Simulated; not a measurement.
# Ba: single points about a listed cell, part 2 of 2

How do energy, forces, pressure and gap of Ba change under random distortions, further strains and shifts, swapped elements, distortions that keep the symmetry, other functionals? Each case is one self-consistent run.

DFT PBEsol, scalar-relativistic, plane waves, PAW.

**6. A change within the space group**

Against the listed cell: strain xx, yy, zz, yz, xz, xy = +3.1, +3.1, -2.9, +0.0, +0.0, +0.0 %.

input.yaml

```yaml
crystal:
  lattice:
    - [7.2159534616, 0.0, 0.0]
    - [-3.6079767309, 6.2491990103, 0.0]
    - [0.0, 0.0, 3.7977021763]
  atoms:
    - { symbol: Ba, position: [0.33333333, 0.66666667, 0.5] }
    - { symbol: Ba, position: [0.66666667, 0.33333333, 0.5] }
basis:
  ecutwfc: 420
kpoints:
  mp_grid: { grid: [6, 6, 10] }
hamiltonian:
  xc: pbesol
scf:
  occupations: { method: gaussian, width: 0.1 }
output:
  forces: true
  stress: true
  eigenvalues: true
  populations: true
```

On the command line:

```
dft run input.yaml --threads 1 --pin off --max-ram 1331MiB --backend cpu --events-out ev --progress --plain --runs-dir out
```

The log of the run (excerpt; [...] marks lines left out):

```text
Warning: RAYON_NUM_THREADS=1 ignored (pool sized by the plan → 1); use --threads N
[...]
Pseudopotentials: kind: paw
Pseudopotential: Ba, paw, valence charge 10, recommended cutoff 420 eV (normal), Ba.paw
Functional definition: PBEsol
[...]
Crystal: 2 atoms, lattice volume = 171.253 Å³
Basis set: ecut = 420 eV, 3361 PW (Γ), exchange–correlation on 100×100×54 points (8 copies of the dense FFT grid, shifted against one another)
Bands: 14, of which v1, the nominal top of the filled ones, is band 10 counted from 1 (9 counted from 0)
Symmetry: 24 space group operations
Space group: P6/mmm (ITA 191), of the structure as read, at distance tolerance 5.6e-5 Å
k-points: 42 of 360
[...]
SCF iter   1: F=—  HF=-11723.652696 eV  |F-HF|=—  |Δ(HF+E_count)|=         —  Δρ=1.65e-3  dr2=6.19e-3  ethr=1.77e-3  ⟨swp⟩=6.9  Hψ=3969  notcnv=0
[...]
SCF iter   6: F=-11723.653129 eV  HF=-11723.653129 eV  |F-HF|=3.62e-9  |Δ(HF+E_count)|=   1.14e-7  Δρ=3.58e-6  dr2=3.59e-8  ethr=5.00e-10  ⟨swp⟩=6.9  Hψ=3170  notcnv=0
[...]
SCF converged after 6 iterations
Free energy (F): -11723.653129 eV
[...]
E sigma→0 (E₀):  -11723.639580 eV
Entropy (-TS):   -0.027099 eV (-13.550 meV/atom)
Fermi energy:    3.464046 eV
[...]
--- Forces (eV/Å), atoms counted from 1 ---
  atom   1  Ba    -0.00000000    -0.00000000    -0.00000000
  atom   2  Ba     0.00000000     0.00000000     0.00000000
[...]
--- Stress (GPa, compression-positive) ---
       -0.472400       0.000000      -0.000000
        0.000000      -0.472400      -0.000000
       -0.000000      -0.000000       0.299819
  P = ⅓ Tr σ = -0.2150 GPa (-2.150 kbar)
--- Band table (eV; the first three rows and the last of 42) ---
  k-point 0: bands = ["-25.7930", "-25.7452", "-11.1133", "-11.1133", "-10.8083", "-10.8083", "-10.4234", "-10.3683", "1.2646", "3.5490", "3.5595", "4.1677", "4.1677", "4.3327"]
[...]
--- Löwdin populations: 2 sites ---
  site symbol       q [e]
     0     Ba      9.1064
     1     Ba      9.1064
  spilling = 0.089358 (of n_electrons = 20.000000)
```

It took 16 s on 1 thread of an x86-64 CPU, shared host; peak memory 0.43 GiB.

By site:

| atom | Löwdin electrons |
| --- | --- |
| Ba1 | 9.11 |
| Ba2 | 9.11 |

The Löwdin counts miss 1.79 of the 20 electrons, which the atomic orbitals do not span, so they are no charges.

**7. Functional and cell changed: r2SCAN**

What differs from the listed cell: strain xx, yy, zz, yz, xz, xy = -6.0, -6.0, +3.0, +0.0, +0.0, +0.0 %.

input.yaml

```yaml
crystal:
  lattice:
    - [6.5781220265, 0.0, 0.0]
    - [-3.2890610133, 5.6968207841, 0.0]
    - [0.0, 0.0, 4.0276917988]
  atoms:
    - { symbol: Ba, position: [0.33333333, 0.66666667, 0.5] }
    - { symbol: Ba, position: [0.66666667, 0.33333333, 0.5] }
basis:
  ecutwfc: 500
kpoints:
  mp_grid: { grid: [9, 9, 12] }
hamiltonian:
  xc: r2scan
scf:
  occupations: { method: gaussian, width: 0.1 }
output:
  forces: true
  stress: true
  eigenvalues: true
```

On the command line:

```
dft run input.yaml --threads 1 --pin off --max-ram 1331MiB --backend cpu --events-out ev --progress --plain --runs-dir out
```

The log of the run (excerpt; [...] marks lines left out):

```text
Warning: RAYON_NUM_THREADS=1 ignored (pool sized by the plan → 1); use --threads N
[...]
Pseudopotentials: kind: paw
Pseudopotential: Ba, paw, valence charge 10, recommended cutoff 500 eV (meta_gga), Ba.paw
Functional definition: r2SCAN
[...]
Crystal: 2 atoms, lattice volume = 150.935 Å³
Basis set: ecut = 500 eV, 3765 PW (Γ), exchange–correlation on 192×192×120 points (64 copies of the dense FFT grid, shifted against one another)
Bands: 14, of which v1, the nominal top of the filled ones, is band 10 counted from 1 (9 counted from 0)
Symmetry: 24 space group operations
Space group: P6/mmm (ITA 191), of the structure as read, at distance tolerance 5.3e-5 Å
k-points: 84 of 972
[...]
SCF iter   1: F=—  HF=-11927.223565 eV  |F-HF|=—  |Δ(HF+E_count)|=         —  Δρ=3.53e-3  dr2=3.11e-2  dr2_τ=2.96e-3  ethr=1.77e-3  ⟨swp⟩=6.6  Hψ=7960  notcnv=0
[...]
SCF iter  10: F=-11927.341120 eV  HF=-11927.341120 eV  |F-HF|=1.39e-8  |Δ(HF+E_count)|=   6.03e-8  Δρ=8.94e-7  dr2=4.04e-9  dr2_τ=1.91e-11  ethr=5.00e-10  ⟨swp⟩=6.2  Hψ=5573  notcnv=0
[...]
SCF converged after 10 iterations
Free energy (F): -11927.341120 eV
[...]
E sigma→0 (E₀):  -11927.328236 eV
Entropy (-TS):   -0.025769 eV (-12.884 meV/atom)
Fermi energy:    4.423461 eV
[...]
--- Forces (eV/Å), atoms counted from 1 ---
  atom   1  Ba     0.00000000     0.00000000    -0.00000000
  atom   2  Ba    -0.00000000    -0.00000000     0.00000000
[...]
--- Stress (GPa, compression-positive) ---
        0.888657       0.000000      -0.000000
        0.000000       0.888657      -0.000000
       -0.000000      -0.000000      -1.666454
  P = ⅓ Tr σ = 0.0370 GPa (0.370 kbar)
--- Band table (eV; the first three rows and the last of 84) ---
  k-point 0: bands = ["-25.9656", "-25.8208", "-11.0930", "-11.0930", "-10.4558", "-10.4558", "-10.3664", "-10.2107", "2.0754", "4.6965", "5.3318", "5.3318", "5.3766", "5.8604"]
[...]
```

Wall time 50 s (1 thread of an x86-64 CPU, shared host); peak memory 0.79 GiB.

**8. A change within the space group**

Against the listed cell: strain xx, yy, zz, yz, xz, xy = -2.6, -2.6, +0.4, +0.0, +0.0, +0.0 %.

input.yaml

```yaml
crystal:
  lattice:
    - [6.8133298015, 0.0, 0.0]
    - [-3.4066649008, 5.9005166925, 0.0]
    - [0.0, 0.0, 3.924561997]
  atoms:
    - { symbol: Ba, position: [0.33333333, 0.66666667, 0.5] }
    - { symbol: Ba, position: [0.66666667, 0.33333333, 0.5] }
basis:
  ecutwfc: 420
kpoints:
  mp_grid: { grid: [9, 9, 12] }
hamiltonian:
  xc: pbesol
scf:
  occupations: { method: gaussian, width: 0.1 }
output:
  forces: true
  stress: true
  eigenvalues: true
```

On the command line:

```
dft run input.yaml --threads 1 --pin off --max-ram 1331MiB --backend cpu --events-out ev --progress --plain --runs-dir out
```

The log of the run (excerpt; [...] marks lines left out):

```text
Warning: RAYON_NUM_THREADS=1 ignored (pool sized by the plan → 1); use --threads N
[...]
Pseudopotentials: kind: paw
Pseudopotential: Ba, paw, valence charge 10, recommended cutoff 420 eV (normal), Ba.paw
Functional definition: PBEsol
[...]
Crystal: 2 atoms, lattice volume = 157.776 Å³
Basis set: ecut = 420 eV, 3109 PW (Γ), exchange–correlation on 96×96×54 points (8 copies of the dense FFT grid, shifted against one another)
Bands: 14, of which v1, the nominal top of the filled ones, is band 10 counted from 1 (9 counted from 0)
Symmetry: 24 space group operations
Space group: P6/mmm (ITA 191), of the structure as read, at distance tolerance 5.4e-5 Å
k-points: 84 of 972
[...]
SCF iter   1: F=—  HF=-11723.664540 eV  |F-HF|=—  |Δ(HF+E_count)|=         —  Δρ=1.47e-3  dr2=3.06e-3  ethr=1.77e-3  ⟨swp⟩=6.4  Hψ=7756  notcnv=0
[...]
SCF iter   7: F=-11723.666171 eV  HF=-11723.666171 eV  |F-HF|=5.82e-10  |Δ(HF+E_count)|=   5.64e-8  Δρ=1.83e-6  dr2=1.50e-8  ethr=5.00e-10  ⟨swp⟩=5.5  Hψ=5862  notcnv=0
[...]
SCF converged after 7 iterations
Free energy (F): -11723.666171 eV
[...]
E sigma→0 (E₀):  -11723.650423 eV
Entropy (-TS):   -0.031497 eV (-15.748 meV/atom)
Fermi energy:    3.928366 eV
[...]
--- Forces (eV/Å), atoms counted from 1 ---
  atom   1  Ba     0.00000000     0.00000000     0.00000000
  atom   2  Ba    -0.00000000    -0.00000000     0.00000000
[...]
--- Stress (GPa, compression-positive) ---
        0.094575       0.000000       0.000000
       -0.000000       0.094575       0.000000
        0.000000       0.000000      -0.817884
  P = ⅓ Tr σ = -0.2096 GPa (-2.096 kbar)
--- Band table (eV; the first three rows and the last of 84) ---
  k-point 0: bands = ["-25.3010", "-25.2076", "-10.7114", "-10.7114", "-10.2250", "-10.2250", "-10.0352", "-9.9315", "1.6861", "4.0267", "4.3375", "4.7271", "4.7271", "5.0816"]
[...]
```

Run time: 21 s. Hardware: 1 thread of an x86-64 CPU, shared host; peak memory 0.49 GiB.

**9. A distortion that keeps the symmetry**

The change: strain xx, yy, zz, yz, xz, xy = -3.9, -3.9, -2.4, +0.0, +0.0, +0.0 %.

input.yaml: that of step 8 with these lines changed.

```diff
@@ -2,5 +2,5 @@
   lattice:
-    - [6.8133298015, 0.0, 0.0]
-    - [-3.4066649008, 5.9005166925, 0.0]
-    - [0.0, 0.0, 3.924561997]
+    - [6.7214014802, 0.0, 0.0]
+    - [-3.3607007401, 5.8209044309, 0.0]
+    - [0.0, 0.0, 3.8145516625]
   atoms:
@@ -11,3 +11,3 @@
 kpoints:
-  mp_grid: { grid: [9, 9, 12] }
+  mp_grid: { grid: [6, 6, 10] }
 hamiltonian:
```

On the command line:

```
dft run input.yaml --threads 1 --pin off --max-ram 1331MiB --backend cpu --events-out ev --progress --plain --runs-dir out
```

The log of the run (excerpt; [...] marks lines left out):

```text
Warning: RAYON_NUM_THREADS=1 ignored (pool sized by the plan → 1); use --threads N
[...]
Pseudopotentials: kind: paw
Pseudopotential: Ba, paw, valence charge 10, recommended cutoff 420 eV (normal), Ba.paw
Functional definition: PBEsol
[...]
Crystal: 2 atoms, lattice volume = 149.243 Å³
Basis set: ecut = 420 eV, 2929 PW (Γ), exchange–correlation on 90×90×54 points (8 copies of the dense FFT grid, shifted against one another)
Bands: 14, of which v1, the nominal top of the filled ones, is band 10 counted from 1 (9 counted from 0)
Symmetry: 24 space group operations
Space group: P6/mmm (ITA 191), of the structure as read, at distance tolerance 5.3e-5 Å
k-points: 42 of 360
[...]
SCF iter   1: F=—  HF=-11723.679716 eV  |F-HF|=—  |Δ(HF+E_count)|=         —  Δρ=1.38e-3  dr2=2.40e-3  ethr=1.77e-3  ⟨swp⟩=6.3  Hψ=3879  notcnv=0
[...]
SCF iter   7: F=-11723.680793 eV  HF=-11723.680793 eV  |F-HF|=2.58e-10  |Δ(HF+E_count)|=   4.73e-8  Δρ=1.62e-6  dr2=1.09e-8  ethr=5.00e-10  ⟨swp⟩=5.4  Hψ=2892  notcnv=0
[...]
SCF converged after 7 iterations
Free energy (F): -11723.680793 eV
[...]
E sigma→0 (E₀):  -11723.667171 eV
Entropy (-TS):   -0.027244 eV (-13.622 meV/atom)
Fermi energy:    4.275743 eV
[...]
--- Forces (eV/Å), atoms counted from 1 ---
  atom   1  Ba     0.00000000     0.00000000     0.00000000
  atom   2  Ba    -0.00000000    -0.00000000    -0.00000000
[...]
--- Stress (GPa, compression-positive) ---
        0.084421       0.000000       0.000000
        0.000000       0.084421      -0.000000
        0.000000      -0.000000      -0.419519
  P = ⅓ Tr σ = -0.0836 GPa (-0.836 kbar)
--- Band table (eV; the first three rows and the last of 42) ---
  k-point 0: bands = ["-24.9106", "-24.8013", "-10.3518", "-10.3518", "-9.8073", "-9.8073", "-9.5564", "-9.4409", "2.0161", "4.3164", "4.6737", "5.0714", "5.0714", "5.4944"]
[...]
```

Wall time 12 s (1 thread of an x86-64 CPU, shared host); peak memory 0.41 GiB.

**10. Results**

The summary covers parts 1 to 2.

```
step                                         case  energy (meV/atom)  pressure (GPa)  largest force (eV/Å)  gap on the mesh (eV)
   3  one element swapped, cell strained: Ba → Sr                n/a             0.9                  0.00                  0.00
   4       random moves and strain, cell strained               +0.0            -0.1                  0.15                  0.00
   5              a change within the space group              +7.5*            -0.3                  0.00                  0.00
   6              a change within the space group               +8.3            -0.2                  0.00                  0.00
   7          functional and cell changed: r2SCAN                n/a             0.0                  0.00                  0.00
   8              a change within the space group              +2.9*            -0.2                  0.00                  0.00
   9         a distortion that keeps the symmetry               -5.5            -0.1                  0.00                  0.00
```

Energies are counted from step 4, with the smearing taken to zero; a star marks another k mesh, which can shift energies by itself, so starred rows don't rank against the others. Other atoms or functionals have another zero of energy (n/a). A gap of 0.00 means none on the mesh at this level.

What this shows: Among the distorted cells of the listed formula and level the largest force, 0.15 eV/Å, comes in step 4, shared by 2 atoms. The distorted cells of the listed formula and level show no gap on the mesh.
